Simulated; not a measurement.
# SiP2O7: the cost of one run

Computed with an electronic-structure code (DFT, PBE, plane-wave PAW, default files, scalar-relativistic, frozen cores, as far as a step names no other, unless a step's input says otherwise).

### Step 1. The structure to begin with

It takes space group P6_3 (No. 173, hexagonal). The conventional cell has a = 4.716 Å, b = 4.716 Å, c = 11.917 Å, α = 90.00°, β = 90.00°, γ = 120.00°. Si (site symmetry 3) has 6 O at 1.70 to 1.77 Å as nearest neighbours. Around P (site symmetry 3) lie 4 O at 1.48 to 1.58 Å. Around P (site symmetry 3) lie 4 O at 1.48 to 1.53 Å. Around O (site symmetry 3) lie 2 P at 1.53 to 1.58 Å. O (site symmetry 1) has 1 P at 1.48 Å and 1 Si at 1.70 Å as nearest neighbours.

Coordinates:

```
CELL_PARAMETERS angstrom
4.71580 0.00000 0.00000
-2.35790 4.08400 0.00000
0.00000 0.00000 11.91700
ATOMIC_POSITIONS crystal
Si 0.00000 0.00000 0.00000
Si 0.00000 0.00000 0.50000
P 0.66667 0.33333 0.39400
P 0.33333 0.66667 0.89400
P 0.66667 0.33333 0.13300
P 0.33333 0.66667 0.63300
O 0.85900 0.17800 0.10000
O 0.68100 0.85900 0.60000
O 0.82200 0.68100 0.10000
O 0.14100 0.82200 0.60000
O 0.31900 0.14100 0.10000
O 0.17800 0.31900 0.60000
O 0.66667 0.33333 0.26100
O 0.33333 0.66667 0.76100
O 0.93000 0.26100 0.42200
O 0.66900 0.93000 0.92200
O 0.73900 0.66900 0.42200
O 0.07000 0.73900 0.92200
O 0.33100 0.07000 0.42200
O 0.26100 0.33100 0.92200
```

The earlier run gave: gap on the mesh 5.26 eV, largest force 4.103 eV/Å, pressure 21.1 GPa.

Site by site (atoms counted from 1):

| site | atoms | first shell | V_zz (10²¹ V/m²) | η | C_Q (MHz) |
| --- | --- | --- | --- | --- | --- |
| Si | 1, 2 | 6 O at 1.70–1.77 Å | 0.018 | 0.00 | – |
| P3 | 3, 4 | 4 O at 1.48–1.58 Å | 5.78 | 0.00 | – |
| P5 | 5, 6 | 4 O at 1.48–1.53 Å | 4.26 | 0.00 | – |
| O7 | 7, 8, 9, 10, … | 1 P at 1.48 Å, 1 Si at 1.77 Å, angle 152° | 11.79 | 0.18 | -7.29 (¹⁷O) |
| O13 | 13, 14 | 2 P at 1.53–1.58 Å, angle 180° | 16.06 | 0.00 | -9.93 (¹⁷O) |
| O15 | 15, 16, 17, 18, … | 1 P at 1.48 Å, 1 Si at 1.70 Å, angle 141° | 11.40 | 0.36 | -7.05 (¹⁷O) |

C_Q = eQV_zz/h, which is 24.18 MHz for Q = 1 b and V_zz = 10²¹ V/m²; η = (V_xx − V_yy)/V_zz. Q values from Pyykkö, Mol. Phys. 116, 1328 (2018). A dash under C_Q marks elements without a common quadrupolar isotope.

### Step 2. Z stretched by +2 %, ions relaxed

The input, input.yaml:

```yaml
crystal:
  lattice:
    - [4.7158, 0.0, 0.0]
    - [-2.3579, 4.0840025992, 0.0]
    - [0.0, 0.0, 12.15534]
  atoms:
    - { symbol: Si, position: [0.0, 0.0, 0.0104003558] }
    - { symbol: Si, position: [0.0, 0.0, 0.5104003558] }
    - { symbol: P, position: [0.6666666667, 0.3333333333, 0.3911776184] }
    - { symbol: P, position: [0.3333333333, 0.6666666667, 0.8911776184] }
    - { symbol: P, position: [0.6666666667, 0.3333333333, 0.1296230666] }
    - { symbol: P, position: [0.3333333333, 0.6666666667, 0.6296230666] }
    - { symbol: O, position: [0.9450060969, 0.2734544979, 0.0971666319] }
    - { symbol: O, position: [0.671551599, 0.9450060969, 0.5971666319] }
    - { symbol: O, position: [0.7265455021, 0.671551599, 0.0971666319] }
    - { symbol: O, position: [0.0549939031, 0.7265455021, 0.5971666319] }
    - { symbol: O, position: [0.328448401, 0.0549939031, 0.0971666319] }
    - { symbol: O, position: [0.2734544979, 0.328448401, 0.5971666319] }
    - { symbol: O, position: [0.6666666667, 0.3333333333, 0.2604010421] }
    - { symbol: O, position: [0.3333333333, 0.6666666667, 0.7604010421] }
    - { symbol: O, position: [0.9450166157, 0.2734630851, 0.4236326738] }
    - { symbol: O, position: [0.6715535307, 0.9450166157, 0.9236326738] }
    - { symbol: O, position: [0.7265369149, 0.6715535307, 0.4236326738] }
    - { symbol: O, position: [0.0549833843, 0.7265369149, 0.9236326738] }
    - { symbol: O, position: [0.3284464693, 0.0549833843, 0.4236326738] }
    - { symbol: O, position: [0.2734630851, 0.3284464693, 0.9236326738] }
kpoints:
  mp_grid: { grid: [6, 6, 2] }
scf:
  occupations: { method: fermi_dirac, width: 0.02 }
hamiltonian:
  xc: pbe
  pseudopotentials: { kind: paw, frozen_core: stored }
output:
  forces: true
  stress: true
  populations: true
  efg: { quadrupole_moments_barn: { O: -0.02558 } }
relax:
  f_tol: 0.02
  max_steps: 60
```

Started as:

```sh
dft run input.yaml --threads 4 --pin off --max-ram 8192MiB --backend cpu --events-out ev --progress --plain --runs-dir out
```

What time and memory should one allow on 4 threads of Intel Xeon Platinum 8259CL at 2.50GHz (Skylake/Cascade Lake), shared host?

About 18 s, with a peak of 0.9 GiB.
